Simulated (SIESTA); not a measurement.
# BaH2 under changes of volume

One of the cells (17.401 Å³/atom); the others are scaled copies at fixed shape and fractional positions:

```xyz
6
Lattice="4.4620 0.0000 0.0000 -2.2310 3.8642 0.0000 0.0000 0.0000 6.0553" Properties=species:S:1:pos:R:3 pbc="T T T"
Ba    0.0000    2.5762    1.5138
Ba    2.2310    1.2881    4.5415
H     0.0000    0.0000    0.0000
H     0.0000    0.0000    3.0276
H     2.2310    1.2881    1.5138
H     0.0000    2.5762    4.5415
```

The cell comes from a database or a generator and needn't be the stable form of this composition.

| Property | Result |
| --- | --- |
| Program | SIESTA 5.4.2 |
| Functional | PBE |
| Potentials or basis | PseudoDojo 0.4 standard (PBE files) |
| Basis | DZP (energy shift 0.01 Ry; d shell added on Ba) |
| Grid cutoff | 500 Ry |
| Energy shift | 0.01 Ry |
| k mesh | 7 × 7 × 5 |
| Occupations | fermi-dirac, width 0.05 eV |
| Spin | no spin polarisation |

```csv
volume (Å³/atom),energy over the lowest point (meV/atom),pressure (GPa),gap on the mesh (eV)
16.357,?,?,?
16.705,0.91,0.8,1.86
17.053,0.00,0.0,1.85
17.401,0.76,-0.7,1.84
17.749,3.03,-1.4,1.83
18.097,6.66,-2.0,1.82
18.445,11.53,-2.5,1.81
```

What does the run at 16.357 Å³/atom give?

Energy over the lowest point 3.72 meV/atom; pressure 1.8 GPa; gap on the mesh 1.86 eV.

Worked out: A Birch-Murnaghan fit of order 3 (a polynomial in V^(-2/3)) to the other rows has its minimum at 17.06 Å³/atom with B0 = V·E''(V) = 38 GPa and B' = 3.9 at fixed shape and positions, which overstates the stiffness. It gives 3.67 meV/atom at 16.357 Å³/atom, against the run's 3.72, and -dE/dV = 1.7 GPa, against 1.8. 

Energies are extrapolated to zero smearing.

Caveats: this set's barium file shifts pressures by up to 1 GPa against other sets; semicore shells carry a single zeta, which can move pressures by several GPa and volumes by a few percent; spin-orbit coupling is left out, which moves the levels of the heavy elements; an odd mesh through Γ misses points on the zone boundary, where band edges often lie; the basis of atomic orbitals isn't converged, which shifts pressures, moduli and gaps.

Run times: 7 timed runs behind this (PBE single point; inputs of 6 atoms) needed 26 to 30 s of wall time each (median 28 s), on one thread of Arm Neoverse V1. Launch command of the longest: `siesta BaH2.fdf > BaH2.out 2>&1`. The hosts were shared with other jobs, which can slow a run.
